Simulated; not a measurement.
Molecular dynamics of Zr₃Au

Input:

```yaml
crystal:
  lattice:
    - [0.0, 5.770713, 5.770713]
    - [5.770713, 0.0, 5.770713]
    - [5.770713, 5.770713, 0.0]
  atoms:
    - { symbol: Zr, position: [0.875, 0.125, 0.375] }
    - { symbol: Zr, position: [0.125, 0.875, 0.625] }
    - { symbol: Zr, position: [0.125, 0.375, 0.875] }
    - { symbol: Zr, position: [0.875, 0.625, 0.125] }
    - { symbol: Zr, position: [0.375, 0.875, 0.125] }
    - { symbol: Zr, position: [0.625, 0.125, 0.875] }
    - { symbol: Au, position: [0.25, 0.25, 0.25] }
    - { symbol: Au, position: [0.0, 0.0, 0.0] }
    - { symbol: Zr, position: [0.375, 0.625, 0.875] }
    - { symbol: Zr, position: [0.625, 0.375, 0.125] }
    - { symbol: Zr, position: [0.625, 0.875, 0.375] }
    - { symbol: Zr, position: [0.375, 0.125, 0.625] }
    - { symbol: Zr, position: [0.875, 0.375, 0.625] }
    - { symbol: Zr, position: [0.125, 0.625, 0.375] }
    - { symbol: Au, position: [0.75, 0.75, 0.75] }
    - { symbol: Au, position: [0.5, 0.5, 0.5] }
basis:
  ecutwfc: 420.0
kpoints:
  mp_grid: { grid: [2, 2, 2] }
hamiltonian:
  xc: pbe
scf:
  occupations: { method: fermi_dirac, width: 0.36 }
  lower_state_search: "off"
md:
  timestep: 3.38
  n_steps: 140
  ensemble: nvt_langevin
  temperature: 4200.0
  initial_velocities: maxwell_boltzmann
  seed: 730040
  friction: 0.02
```

Run as:

```bash
$ dft run input.yaml --threads 2 --pin off --max-ram 5120MiB --backend cpu --events-out ev --progress --plain --runs-dir out
```

It starts from a structure without forces on its atoms.

Output, in part (step lines):

```
md step     0: t =     0.00 fs  T =  3937.5 K  F+E_penalty+E_count = -102811.43361988 eV  E_kin = 8.143380 eV  (7 SCF iters)
md step     1: t =     3.38 fs  T =  3844.1 K  F+E_penalty+E_count = -102811.40424692 eV  E_kin = 7.950263 eV  (7 SCF iters)
md step     2: t =     6.76 fs  T =  3350.2 K  F+E_penalty+E_count = -102811.32874575 eV  E_kin = 6.928782 eV  (7 SCF iters)
md step     3: t =    10.14 fs  T =  3046.3 K  F+E_penalty+E_count = -102811.20793959 eV  E_kin = 6.300177 eV  (7 SCF iters)
md step     4: t =    13.52 fs  T =  3077.2 K  F+E_penalty+E_count = -102811.03861353 eV  E_kin = 6.364145 eV  (7 SCF iters)
md step     5: t =    16.90 fs  T =  2859.3 K  F+E_penalty+E_count = -102810.83999847 eV  E_kin = 5.913525 eV  (6 SCF iters)
md step     6: t =    20.28 fs  T =  3080.1 K  F+E_penalty+E_count = -102810.61294502 eV  E_kin = 6.370122 eV  (7 SCF iters)
md step     7: t =    23.66 fs  T =  3306.0 K  F+E_penalty+E_count = -102810.34960192 eV  E_kin = 6.837359 eV  (7 SCF iters)
[... lines left out ...]
md step   139: t =   469.82 fs  T =  4277.8 K  F+E_penalty+E_count = -102803.25710033 eV  E_kin = 8.847129 eV  (7 SCF iters)
md step   140: t =   473.20 fs  T =  4725.9 K  F+E_penalty+E_count = -102803.35237391 eV  E_kin = 9.773897 eV  (8 SCF iters)
```

The steps, from the saved trajectory:

```
time (fs)  T (K)  potential energy less start (eV)
      0.0   3938                             0.000
     13.5   3077                             0.395
     27.0   3454                             1.370
     40.6   2628                             2.546
     54.1   2697                             3.566
     67.6   2782                             4.350
     81.1   3567                             5.141
     94.6   3201                             5.709
    108.2   4079                             5.495
    121.7   4654                             5.383
    135.2   3920                             6.356
    148.7   4240                             6.954
    162.2   4236                             7.089
    175.8   5070                             6.342
    189.3   6340                             5.624
    202.8   5932                             5.825
    216.3   4410                             6.748
    229.8   5409                             7.313
    243.4   5652                             9.224
    256.9   4864                            10.689
    270.4   4123                            10.014
    283.9   4890                             9.501
    297.4   5246                             9.278
    311.0   3573                             9.685
    324.5   4167                            10.003
    338.0   4047                             9.719
    351.5   5145                             8.445
    365.0   5821                             7.783
    378.6   5926                             6.918
    392.1   5776                             7.160
    405.6   4576                             7.954
    419.1   3934                             8.428
    432.6   4398                             8.638
    446.2   4159                             8.661
    459.7   4767                             8.412
    473.2   4726                             8.081
```

All steps were run. The mean temperature of the second half is 16 % above the set value. A run of 0.47 ps of so small a system gives no equilibrium averages. Limits of this set-up: coarse k mesh.

Mean squared displacements from the first frame to the last, about the centre of mass: Zr 0.71 Å², Au 0.45 Å².

Last frame:

```xyz
16
Lattice="0.0000 5.7707 5.7707 5.7707 0.0000 5.7707 5.7707 5.7707 0.0000" Properties=species:S:1:pos:R:3
Zr 2.354 7.233 5.989
Zr 9.324 3.801 5.633
Zr 7.136 5.774 3.175
Zr 5.264 6.658 9.620
Zr 5.594 3.190 7.475
Zr 5.877 9.613 4.330
Au 3.086 2.812 3.066
Au -0.229 0.135 0.743
Zr 9.068 7.754 5.753
Zr 3.727 4.739 5.755
Zr 7.825 5.110 8.055
Zr 4.627 6.927 3.392
Zr 6.287 8.912 7.595
Zr 6.289 4.205 4.967
Au 8.689 9.243 8.509
Au 5.536 7.022 5.897
```

Time of the run: 23 min on 2 threads of Arm Neoverse V2 (shared host), peak memory 1.3 GiB.
